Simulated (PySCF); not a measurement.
# C4H12O2Si: NMR shifts and electronic excitations in gas and solvents

Aim: compute the NMR shifts and electronic excitations of C4H12O2Si (`CO[Si](C)(C)OC`), and see what a dielectric continuum does where one was used.

The runs use PySCF 2.14.0, with density-fitted response routines of our own; the level of theory stands in each step. All values are computed, except where a source is named. Atoms are numbered from 0 throughout.

**Measured values to compare with.**

From T. M. Alam, M. Henry, Phys. Chem. Chem. Phys. (a906445a), supplement: 29Si shift of Si2 in neat against TMS (internal) (neat liquid) -1.98 ppm.

How close the calculation comes is told below.

## 1. The starting structure

19 atoms, charge 0, multiplicity 1; geometry from: GFN2-xTB.

Bonds of the start (Å): C0–O1 1.40, O1–Si2 1.62, Si2–C3 1.90, Si2–C4 1.91, Si2–O5 1.64, O5–C6 1.40, C0–H7 1.09, C0–H8 1.09, C0–H9 1.09, C3–H10 1.09, C3–H11 1.09, C3–H12 1.08, C4–H13 1.09, C4–H14 1.09, C4–H15 1.09, C6–H16 1.09, C6–H17 1.09, C6–H18 1.09.

## 2. Optimising the geometry at PBE0-D3(BJ)/def2-SVP

The job: settings as JSON, then the geometry in Å.

```
{"job": {"xc": "PBE0", "basis": "def2-SVP", "d3": "d3bj", "grid": 1, "kind": "geom"}, "charge": 0, "multiplicity": 1}
C      2.553852     0.665543    -0.480904
O      1.540109    -0.256347    -0.769520
Si     0.048818    -0.333998    -0.131271
C     -0.831743    -1.650201    -1.174313
C      0.042521    -0.814837     1.718719
O     -0.567859     1.172214    -0.328499
C     -1.837883     1.654601    -0.000645
H      2.994169     0.453683     0.496683
H      2.164118     1.684555    -0.481261
H      3.320526     0.567980    -1.250375
H     -0.913827    -1.341213    -2.211423
H     -1.835411    -1.831268    -0.802194
H     -0.300251    -2.594469    -1.153729
H      0.601471    -1.729477     1.891873
H      0.493143    -0.037320     2.331500
H     -0.964498    -0.978205     2.091976
H     -2.619557     1.042725    -0.456352
H     -1.983289     1.660873     1.082453
H     -1.914216     2.674413    -0.380179
```

Command:

```bash
> OMP_NUM_THREADS=1 python probes_run.py task.json out
```

This one command runs all jobs of the session in turn.

Log:

```text
step   0  E = -598.88484861  max force = 0.028961
step   1  E = -598.88909076  max force = 0.005314
step   2  E = -598.88946469  max force = 0.001774
step   3  E = -598.88951178  max force = 0.000415
step   4  E = -598.88953260  max force = 0.000655
step   5  E = -598.88956592  max force = 0.000925
step   6  E = -598.88959109  max force = 0.000989
step   7  E = -598.88961172  max force = 0.000659
step   8  E = -598.88962108  max force = 0.000430
optimisation converged
```

It took 4.9 min on 1 thread, shared host.

The steps of the relaxation:

```csv
step,energy from step 0 (eV),largest force component (eV/Å)
0,0.0000,1.4892
1,-0.1154,0.2733
2,-0.1256,0.0912
3,-0.1269,0.0213
4,-0.1275,0.0337
5,-0.1284,0.0476
6,-0.1290,0.0509
7,-0.1296,0.0339
8,-0.1299,0.0221
```

Distances of close pairs at the start and the end, largest changes first:

```
  bond  before (Å)  after (Å)  change (Å)
Si2–C4       1.911      1.871      -0.041
Si2–C3       1.896      1.859      -0.037
O1–Si2       1.624      1.658      +0.034
Si2–O5       1.639      1.671      +0.032
C3–H12       1.084      1.101      +0.017
C4–H15       1.086      1.102      +0.016
C3–H11       1.086      1.101      +0.015
C4–H13       1.086      1.101      +0.015
```

The next job starts from the end point, and lists it.

| at the end point | value |
| --- | --- |
| point group (found at 0.08 Å tolerance) | C1 |
| rotational constants (GHz, main isotopes) | 2.387, 1.667, 1.441 |
| dipole moment (D) | 1.64 |

## 3. Nuclear shieldings: PBE0/pcSseg-1 in chloroform

The job: settings as JSON, then the geometry in Å.

```
{"job": {"kind": "nmr", "xc": "PBE0", "basis": "pcSseg-1", "solvent": "chloroform", "pop": true}, "charge": 0, "multiplicity": 1}
C      2.517243     0.651111    -0.586884
O      1.553358    -0.322798    -0.869250
Si     0.046448    -0.378896    -0.179942
C     -0.893054    -1.713165    -1.071366
C      0.153163    -0.690829     1.661746
O     -0.616031     1.132583    -0.443809
C     -1.835147     1.592448     0.052073
H      2.915873     0.555061     0.440710
H      2.114440     1.672348    -0.703490
H      3.360296     0.531007    -1.284919
H     -0.950462    -1.487823    -2.146930
H     -1.918227    -1.817331    -0.683259
H     -0.386390    -2.683515    -0.952384
H      0.672920    -1.639825     1.866623
H      0.704619     0.116059     2.169604
H     -0.846181    -0.752511     2.121684
H     -2.692214     1.000607    -0.322142
H     -1.874491     1.578172     1.157984
H     -1.986567     2.634130    -0.272327
```

With the program's defaults for keys left out, this is: GIAO PBE0/pcSseg-1 NMR shielding, non-relativistic, IEF-PCM chloroform.

Log:

```text
coarse grid: 15584 points
cycle   1  E = -598.9416476835  dE =  5.524e-01  |g| = 9.119e-01  |ddm| = 3.677e+00
cycle   2  E = -598.7936673618  dE =  1.480e-01  |g| = 1.291e+00  |ddm| = 1.740e+00
cycle   3  E = -599.0947459464  dE = -3.011e-01  |g| = 1.225e-01  |ddm| = 1.150e+00
cycle   4  E = -599.0976300210  dE = -2.884e-03  |g| = 3.613e-02  |ddm| = 1.067e-01
cycle   5  E = -599.0979436298  dE = -3.136e-04  |g| = 4.377e-03  |ddm| = 2.774e-02
cycle   6  E = -599.0979469000  dE = -3.270e-06  |g| = 1.656e-03  |ddm| = 3.663e-03
final grid: 143640 points
cycle   7  E = -599.1584761227  dE = -2.130e-05  |g| = 1.284e-02  |ddm| = 2.220e-02
cycle   8  E = -599.1584456773  dE =  3.045e-05  |g| = 1.833e-02  |ddm| = 1.895e-02
cycle   9  E = -599.1585073879  dE = -6.171e-05  |g| = 1.440e-03  |ddm| = 1.208e-02
cycle  10  E = -599.1585078217  dE = -4.338e-07  |g| = 1.080e-04  |ddm| = 1.162e-03
cycle  11  E = -599.1585078237  dE = -2.036e-09  |g| = 5.327e-05  |ddm| = 1.356e-04
cycle  12  E = -599.1585078241  dE = -4.252e-10  |g| = 2.349e-05  |ddm| = 5.703e-05
converged SCF energy = -599.1585078241

GIAO shielding tensors (ppm)
atom      isotropic    diamagn.    paramagn.     s11        s22        s33       span
  0 C      133.816     242.846    -109.030    106.893    110.387    184.168     77.275
  1 O      306.545     399.850     -93.305    243.275    331.075    345.285    102.010
  2 Si     345.600     883.327    -537.726    317.248    344.761    374.792     57.544
  3 C      188.481     258.390     -69.909    182.309    184.674    198.460     16.151
  4 C      190.868     259.772     -68.904    183.617    191.961    197.026     13.408
  5 O      310.354     402.613     -92.259    253.078    319.550    358.435    105.357
  6 C      133.636     242.496    -108.860    107.196    109.637    184.075     76.879
  7 H       27.729      29.385      -1.656     23.136     25.861     34.190     11.054
  8 H       27.530      29.820      -2.290     22.636     26.113     33.842     11.206
  9 H       27.628      27.496       0.132     23.125     25.107     34.651     11.526
 10 H       31.259      31.362      -0.103     26.947     28.310     38.521     11.573
 11 H       31.135      31.827      -0.692     26.866     29.113     37.426     10.560
 12 H       31.229      31.087       0.142     27.059     28.755     37.872     10.813
 13 H       31.366      31.781      -0.415     27.387     28.405     38.306     10.919
 14 H       31.036      33.131      -2.095     26.794     28.592     37.723     10.929
 15 H       31.080      32.715      -1.635     26.952     29.098     37.190     10.237
 16 H       27.759      29.271      -1.512     23.259     25.751     34.267     11.008
 17 H       27.807      29.978      -2.171     23.183     26.265     33.972     10.789
 18 H       27.549      27.935      -0.386     23.159     25.020     34.469     11.311
```

Run time: 88 s. Hardware: 1 thread, shared host.

Shifts follow as δ = σ(reference) − σ, with reference shieldings (ppm) from runs at the same level and on the same kind of geometry: 1H TMS 31.25, 13C TMS 185.2, 29Si TMS 351.9, 17O H2O 341.0. The references are single molecules in the same continuum, so shifts against H2O, NH3, PH3, H3PO4 or CFCl3 are not on the usual liquid scales and can be off by tens of ppm. Atoms listed in one row are averaged.

```csv
atoms,environment,σ (ppm),δ (ppm),measured
"C0, C6",methyl carbon bonded to O,133.7,51.4,–
"C3, C4",methyl carbon bonded to Si,189.7,-4.5,–
"H7, H8, H9, H16, H17, H18",hydrogen on a methyl carbon bonded to O,27.67,3.58,–
"H10, H11, H12, H13, H14, H15",hydrogen on a methyl carbon bonded to Si,31.18,0.06,–
"O1, O5","oxygen bonded to C, Si",308.4,32.5,–
Si2,"silicon bonded to 2 C, 2 O",345.6,6.3,-2.0
```

Measured data from: liquid, neat; T. M. Alam, M. Henry, Phys. Chem. Chem. Phys. (a906445a), supplement, against TMS (internal).

The run also stored atomic charges by several schemes (e):

```
 atoms  Mulliken    IAO  Hirshfeld  ESP fit
C0, C6     -0.03  -0.19      -0.04    -0.11
O1, O5     -0.66  -0.65      -0.25    -0.52
   Si2      1.19   1.45       0.49     1.22
C3, C4     -0.68  -0.76      -0.22    -0.78
```

Mayer bond orders: C0–O1 0.90, O1–Si2 0.98, Si2–C3 0.96, Si2–C4 0.94, Si2–O5 0.92, O5–C6 0.92.

## 4. Shielding tensors: PBE0/pcSseg-1 in methanol

Same as in step 3 but for these lines:

```diff
@@ -1,2 +1,2 @@
-{"job": {"kind": "nmr", "xc": "PBE0", "basis": "pcSseg-1", "solvent": "chloroform", "pop": true}, "charge": 0, "multiplicity": 1}
+{"job": {"kind": "nmr", "xc": "PBE0", "basis": "pcSseg-1", "solvent": "methanol", "pop": false}, "charge": 0, "multiplicity": 1}
 C      2.517243     0.651111    -0.586884
```

Level: GIAO PBE0/pcSseg-1 NMR shielding, non-relativistic, IEF-PCM methanol.

Log:

```text
coarse grid: 15584 points
cycle   1  E = -598.9460092726  dE =  5.481e-01  |g| = 9.078e-01  |ddm| = 3.677e+00
cycle   2  E = -598.8056176422  dE =  1.404e-01  |g| = 1.273e+00  |ddm| = 1.692e+00
cycle   3  E = -599.0970387840  dE = -2.914e-01  |g| = 1.198e-01  |ddm| = 1.111e+00
cycle   4  E = -599.0997933110  dE = -2.755e-03  |g| = 3.507e-02  |ddm| = 1.036e-01
cycle   5  E = -599.1000879427  dE = -2.946e-04  |g| = 4.218e-03  |ddm| = 2.668e-02
cycle   6  E = -599.1000909706  dE = -3.028e-06  |g| = 1.632e-03  |ddm| = 3.545e-03
final grid: 143640 points
cycle   7  E = -599.1606098562  dE = -2.141e-05  |g| = 1.283e-02  |ddm| = 2.219e-02
cycle   8  E = -599.1605799607  dE =  2.990e-05  |g| = 1.825e-02  |ddm| = 1.881e-02
cycle   9  E = -599.1606410800  dE = -6.112e-05  |g| = 1.414e-03  |ddm| = 1.194e-02
cycle  10  E = -599.1606414958  dE = -4.157e-07  |g| = 1.061e-04  |ddm| = 1.119e-03
cycle  11  E = -599.1606414977  dE = -1.962e-09  |g| = 5.228e-05  |ddm| = 1.327e-04
cycle  12  E = -599.1606414981  dE = -4.061e-10  |g| = 2.297e-05  |ddm| = 5.545e-05
converged SCF energy = -599.1606414981

GIAO shielding tensors (ppm)
atom      isotropic    diamagn.    paramagn.     s11        s22        s33       span
  0 C      133.821     242.903    -109.081    106.761    110.304    184.399     77.639
  1 O      307.404     400.159     -92.755    244.590    331.437    346.186    101.596
  2 Si     344.728     883.394    -538.666    316.009    342.712    375.462     59.453
  3 C      188.665     258.589     -69.924    182.479    184.760    198.757     16.278
  4 C      191.043     259.908     -68.865    183.757    192.095    197.275     13.518
  5 O      311.407     402.879     -91.472    254.896    319.872    359.452    104.556
  6 C      133.604     242.561    -108.957    106.998    109.419    184.396     77.398
  7 H       27.655      29.294      -1.639     23.073     25.777     34.114     11.041
  8 H       27.550      29.837      -2.287     22.649     26.110     33.892     11.243
  9 H       27.610      27.481       0.129     23.100     25.083     34.647     11.547
 10 H       31.315      31.418      -0.103     27.013     28.366     38.566     11.553
 11 H       31.017      31.774      -0.757     26.710     28.970     37.371     10.662
 12 H       31.220      31.099       0.122     27.040     28.737     37.885     10.845
 13 H       31.356      31.780      -0.424     27.350     28.394     38.324     10.975
 14 H       31.008      33.121      -2.113     26.746     28.557     37.721     10.975
 15 H       30.994      32.670      -1.676     26.834     28.990     37.160     10.326
 16 H       27.698      29.214      -1.516     23.194     25.683     34.216     11.022
 17 H       27.739      29.908      -2.169     23.111     26.191     33.916     10.805
 18 H       27.554      27.937      -0.383     23.148     25.016     34.499     11.350
```

Wall time 77 s (1 thread, shared host).

This run: δ C0 51.8, C3 -4.4, O1 33.6, Si2 7.0, H7 3.61, H10 0.09 ppm (means over like atoms).

## 5. NMR shieldings: PBE0/pcSseg-1 in tetrahydrofuran

Same as in step 4 but for these lines:

```diff
@@ -1,2 +1,2 @@
-{"job": {"kind": "nmr", "xc": "PBE0", "basis": "pcSseg-1", "solvent": "methanol", "pop": false}, "charge": 0, "multiplicity": 1}
+{"job": {"kind": "nmr", "xc": "PBE0", "basis": "pcSseg-1", "solvent": "tetrahydrofuran", "pop": false}, "charge": 0, "multiplicity": 1}
 C      2.517243     0.651111    -0.586884
```

Level: GIAO PBE0/pcSseg-1 NMR shielding, non-relativistic, IEF-PCM tetrahydrofuran.

Log:

```text
coarse grid: 15584 points
cycle   1  E = -598.9433979215  dE =  5.507e-01  |g| = 9.102e-01  |ddm| = 3.677e+00
cycle   2  E = -598.7985841504  dE =  1.448e-01  |g| = 1.283e+00  |ddm| = 1.720e+00
cycle   3  E = -599.0956473726  dE = -2.971e-01  |g| = 1.214e-01  |ddm| = 1.134e+00
cycle   4  E = -599.0984773563  dE = -2.830e-03  |g| = 3.569e-02  |ddm| = 1.054e-01
cycle   5  E = -599.0987830567  dE = -3.057e-04  |g| = 4.313e-03  |ddm| = 2.731e-02
cycle   6  E = -599.0987862286  dE = -3.172e-06  |g| = 1.647e-03  |ddm| = 3.612e-03
final grid: 143640 points
cycle   7  E = -599.1593113466  dE = -2.134e-05  |g| = 1.283e-02  |ddm| = 2.220e-02
cycle   8  E = -599.1592811237  dE =  3.022e-05  |g| = 1.830e-02  |ddm| = 1.889e-02
cycle   9  E = -599.1593425920  dE = -6.147e-05  |g| = 1.429e-03  |ddm| = 1.202e-02
cycle  10  E = -599.1593430182  dE = -4.261e-07  |g| = 1.072e-04  |ddm| = 1.144e-03
cycle  11  E = -599.1593430202  dE = -2.004e-09  |g| = 5.288e-05  |ddm| = 1.342e-04
cycle  12  E = -599.1593430206  dE = -4.202e-10  |g| = 2.328e-05  |ddm| = 5.636e-05
converged SCF energy = -599.1593430206

GIAO shielding tensors (ppm)
atom      isotropic    diamagn.    paramagn.     s11        s22        s33       span
  0 C      133.820     242.870    -109.049    106.843    110.356    184.262     77.419
  1 O      306.891     399.970     -93.079    243.800    331.231    345.641    101.840
  2 Si     345.261     883.353    -538.092    316.769    343.973    375.042     58.274
  3 C      188.556     258.468     -69.913    182.379    184.709    198.578     16.199
  4 C      190.939     259.827     -68.888    183.675    192.016    197.126     13.450
  5 O      310.767     402.716     -91.949    253.788    319.682    358.830    105.043
  6 C      133.627     242.524    -108.896    107.122    109.558    184.203     77.081
  7 H       27.701      29.351      -1.650     23.113     25.829     34.162     11.049
  8 H       27.537      29.826      -2.289     22.640     26.111     33.860     11.220
  9 H       27.620      27.490       0.131     23.115     25.097     34.649     11.535
 10 H       31.279      31.382      -0.103     26.970     28.329     38.537     11.568
 11 H       31.091      31.808      -0.717     26.808     29.060     37.406     10.599
 12 H       31.225      31.091       0.134     27.050     28.748     37.877     10.827
 13 H       31.361      31.780      -0.419     27.371     28.399     38.313     10.941
 14 H       31.025      33.127      -2.102     26.775     28.578     37.723     10.948
 15 H       31.048      32.699      -1.651     26.908     29.057     37.179     10.271
 16 H       27.736      29.249      -1.513     23.235     25.725     34.248     11.013
 17 H       27.782      29.951      -2.170     23.156     26.237     33.951     10.796
 18 H       27.550      27.935      -0.385     23.153     25.017     34.479     11.326
```

It took 74 s on 1 thread, shared host.

This run: δ C0 51.6, C3 -4.5, O1 33.0, Si2 6.6, H7 3.59, H10 0.07 ppm (means over like atoms).

## 6. Nuclear shieldings: WP04/pcSseg-1 in chloroform

Same as in step 5 but for these lines:

```diff
@@ -1,2 +1,2 @@
-{"job": {"kind": "nmr", "xc": "PBE0", "basis": "pcSseg-1", "solvent": "tetrahydrofuran", "pop": false}, "charge": 0, "multiplicity": 1}
+{"job": {"kind": "nmr", "xc": "WP04", "basis": "pcSseg-1", "solvent": "chloroform", "pop": false}, "charge": 0, "multiplicity": 1}
 C      2.517243     0.651111    -0.586884
```

Level: GIAO WP04/pcSseg-1 NMR shielding, non-relativistic, IEF-PCM chloroform.

Log:

```text
coarse grid: 15584 points
cycle   1  E = -609.6176674541  dE =  5.492e-01  |g| = 1.415e+00  |ddm| = 3.800e+00
cycle   2  E = -609.0277715826  dE =  5.899e-01  |g| = 2.225e+00  |ddm| = 2.929e+00
cycle   3  E = -609.9707624600  dE = -9.430e-01  |g| = 2.700e-01  |ddm| = 2.230e+00
cycle   4  E = -609.9842073519  dE = -1.344e-02  |g| = 9.132e-02  |ddm| = 2.351e-01
cycle   5  E = -609.9862115090  dE = -2.004e-03  |g| = 9.298e-03  |ddm| = 6.527e-02
cycle   6  E = -609.9862217296  dE = -1.022e-05  |g| = 4.210e-03  |ddm| = 7.273e-03
cycle   7  E = -609.9862248043  dE = -3.075e-06  |g| = 1.208e-03  |ddm| = 3.330e-03
final grid: 143640 points
cycle   8  E = -610.0724743737  dE = -4.922e-05  |g| = 1.211e-02  |ddm| = 2.727e-02
cycle   9  E = -610.0724405397  dE =  3.383e-05  |g| = 1.807e-02  |ddm| = 1.727e-02
cycle  10  E = -610.0725038938  dE = -6.335e-05  |g| = 2.015e-03  |ddm| = 1.106e-02
cycle  11  E = -610.0725046893  dE = -7.955e-07  |g| = 1.997e-04  |ddm| = 1.616e-03
cycle  12  E = -610.0725046964  dE = -7.111e-09  |g| = 6.941e-05  |ddm| = 2.239e-04
cycle  13  E = -610.0725046973  dE = -9.070e-10  |g| = 1.508e-05  |ddm| = 8.568e-05
converged SCF energy = -610.0725046973

GIAO shielding tensors (ppm)
atom      isotropic    diamagn.    paramagn.     s11        s22        s33       span
  0 C      119.563     243.000    -123.437     93.291     96.278    169.119     75.829
  1 O      297.344     402.905    -105.561    247.604    315.185    329.244     81.640
  2 Si     348.189     886.406    -538.217    321.851    343.004    379.712     57.861
  3 C      175.843     258.446     -82.602    170.999    172.677    183.854     12.854
  4 C      177.480     260.257     -82.777    171.642    178.207    182.591     10.949
  5 O      300.445     406.090    -105.645    260.090    301.171    340.076     79.986
  6 C      119.674     242.966    -123.292     93.994     95.867    169.161     75.166
  7 H       28.171      30.021      -1.850     23.871     26.351     34.291     10.421
  8 H       27.959      30.699      -2.739     23.339     26.605     33.933     10.593
  9 H       28.142      27.369       0.773     23.969     25.692     34.766     10.796
 10 H       31.466      31.835      -0.369     27.534     28.865     37.998     10.464
 11 H       31.445      32.454      -1.009     27.558     29.586     37.192      9.634
 12 H       31.496      31.415       0.081     27.658     29.237     37.594      9.936
 13 H       31.600      32.294      -0.694     27.987     28.920     37.895      9.908
 14 H       31.311      34.107      -2.796     27.506     29.150     37.278      9.773
 15 H       31.388      33.520      -2.132     27.634     29.573     36.957      9.323
 16 H       28.208      29.909      -1.701     23.968     26.275     34.381     10.413
 17 H       28.248      30.872      -2.623     23.874     26.749     34.123     10.248
 18 H       28.084      28.162      -0.078     24.004     25.626     34.622     10.618
```

Wall time 71 s (1 thread, shared host).

This run: δ C0 53.5, C3 -3.5, O1 26.0, Si2 -9.5, H7 3.41, H10 0.10 ppm (means over like atoms).

## 7. Nuclear shieldings: wB97X-D/pcSseg-1 in chloroform

Same as in step 6 but for these lines:

```diff
@@ -1,2 +1,2 @@
-{"job": {"kind": "nmr", "xc": "WP04", "basis": "pcSseg-1", "solvent": "chloroform", "pop": false}, "charge": 0, "multiplicity": 1}
+{"job": {"kind": "nmr", "xc": "wB97X-D", "basis": "pcSseg-1", "solvent": "chloroform", "pop": false}, "charge": 0, "multiplicity": 1}
 C      2.517243     0.651111    -0.586884
```

Level: GIAO wB97X-D/pcSseg-1 NMR shielding, non-relativistic, IEF-PCM chloroform.

Log:

```text
coarse grid: 15584 points
cycle   1  E = -599.3242139418  dE =  6.958e-01  |g| = 9.125e-01  |ddm| = 3.609e+00
cycle   2  E = -599.2930303737  dE =  3.118e-02  |g| = 1.046e+00  |ddm| = 1.258e+00
cycle   3  E = -599.4740145183  dE = -1.810e-01  |g| = 6.318e-02  |ddm| = 6.817e-01
cycle   4  E = -599.4748137374  dE = -7.992e-04  |g| = 2.757e-02  |ddm| = 6.972e-02
cycle   5  E = -599.4749986586  dE = -1.849e-04  |g| = 3.694e-03  |ddm| = 2.348e-02
cycle   6  E = -599.4750023357  dE = -3.677e-06  |g| = 1.059e-03  |ddm| = 5.231e-03
final grid: 143640 points
cycle   7  E = -599.5390280576  dE = -1.980e-04  |g| = 3.860e-03  |ddm| = 3.705e-02
cycle   8  E = -599.5390313083  dE = -3.251e-06  |g| = 2.266e-03  |ddm| = 6.400e-03
cycle   9  E = -599.5390321108  dE = -8.025e-07  |g| = 9.202e-04  |ddm| = 2.064e-03
cycle  10  E = -599.5390322715  dE = -1.607e-07  |g| = 3.034e-04  |ddm| = 9.249e-04
cycle  11  E = -599.5390322885  dE = -1.697e-08  |g| = 5.385e-05  |ddm| = 3.233e-04
cycle  12  E = -599.5390322894  dE = -9.425e-10  |g| = 1.576e-05  |ddm| = 9.220e-05
converged SCF energy = -599.5390322894

GIAO shielding tensors (ppm)
atom      isotropic    diamagn.    paramagn.     s11        s22        s33       span
  0 C      133.706     242.613    -108.907    107.328    110.589    183.202     75.874
  1 O      309.757     400.434     -90.677    248.193    333.170    347.908     99.714
  2 Si     346.333     883.359    -537.026    317.509    345.598    375.893     58.384
  3 C      188.195     258.608     -70.413    182.462    184.441    197.683     15.221
  4 C      190.374     260.038     -69.663    183.447    191.380    196.296     12.849
  5 O      313.281     403.184     -89.903    258.085    321.366    360.391    102.306
  6 C      133.702     242.262    -108.561    107.768    110.168    183.170     75.402
  7 H       27.870      29.558      -1.687     23.279     26.033     34.299     11.021
  8 H       27.676      29.989      -2.313     22.790     26.293     33.945     11.155
  9 H       27.758      27.540       0.217     23.262     25.253     34.758     11.496
 10 H       31.353      31.508      -0.155     27.042     28.448     38.568     11.526
 11 H       31.265      32.006      -0.741     27.032     29.230     37.532     10.500
 12 H       31.338      31.217       0.121     27.177     28.871     37.966     10.789
 13 H       31.452      31.917      -0.465     27.483     28.502     38.370     10.887
 14 H       31.150      33.344      -2.195     26.945     28.722     37.782     10.838
 15 H       31.195      32.905      -1.710     27.103     29.196     37.286     10.183
 16 H       27.902      29.434      -1.532     23.390     25.938     34.379     10.989
 17 H       27.946      30.176      -2.229     23.316     26.438     34.085     10.769
 18 H       27.680      28.008      -0.328     23.292     25.166     34.582     11.290
```

Wall time 92 s (1 thread, shared host).

This run: δ C0 51.6, C3 -4.0, O1 28.1, Si2 6.5, H7 3.56, H10 0.07 ppm (means over like atoms).

[end of part 1 of 2]
